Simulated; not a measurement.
ZrCu2P2: the effect of functional

The system is ZrCu2P2.

```
Zr Cu P
1.0
     3.79715    0.00000    0.00000
    -1.89858    3.28843    0.00000
     0.00000    0.00000    6.15259
Zr Cu P
1 2 2
Direct
  0.00000 0.00000 0.00000
  0.33333 0.66667 0.63889
  0.66667 0.33333 0.36111
  0.33333 0.66667 0.25217
  0.66667 0.33333 0.74783
```

The cell comes from a database or a generator and needn't be the stable form of this composition.

Alike in all runs:

| Item | Value |
| --- | --- |
| Program | unnamed code |
| Task | band structure |
| Potentials or basis | built-in PAW |
| k mesh | 8 × 8 × 5 |
| Occupations | fermi-dirac, width 0.05 eV |
| Spin | no spin polarisation |

```tsv
functional	cutoff	pressure (GPa)
LDA	420 eV (not typed: the program's choice for these potentials)	-6.8
PBEsol	420 eV (not typed: the program's choice for these potentials)	?
r2SCAN	500 eV (not typed: the program's choice for these potentials)	0.4
```

Question: What does the run with functional PBEsol give?

Answer: Pressure -3.3 GPa.

Caveats: the PAW data sets come from PBE, with cores solved anew for the run's functional, which leaves a small shift of forces and pressure.

Wall-clock times with 5 atoms in the input: PBEsol band structure, 9.4 s; LDA band structure, 14 s; r2SCAN band structure, 19 s. They ran on 2 threads of Arm Neoverse V1. Each time covers all that its run computed. The hosts were shared with other jobs. The program was a development build.
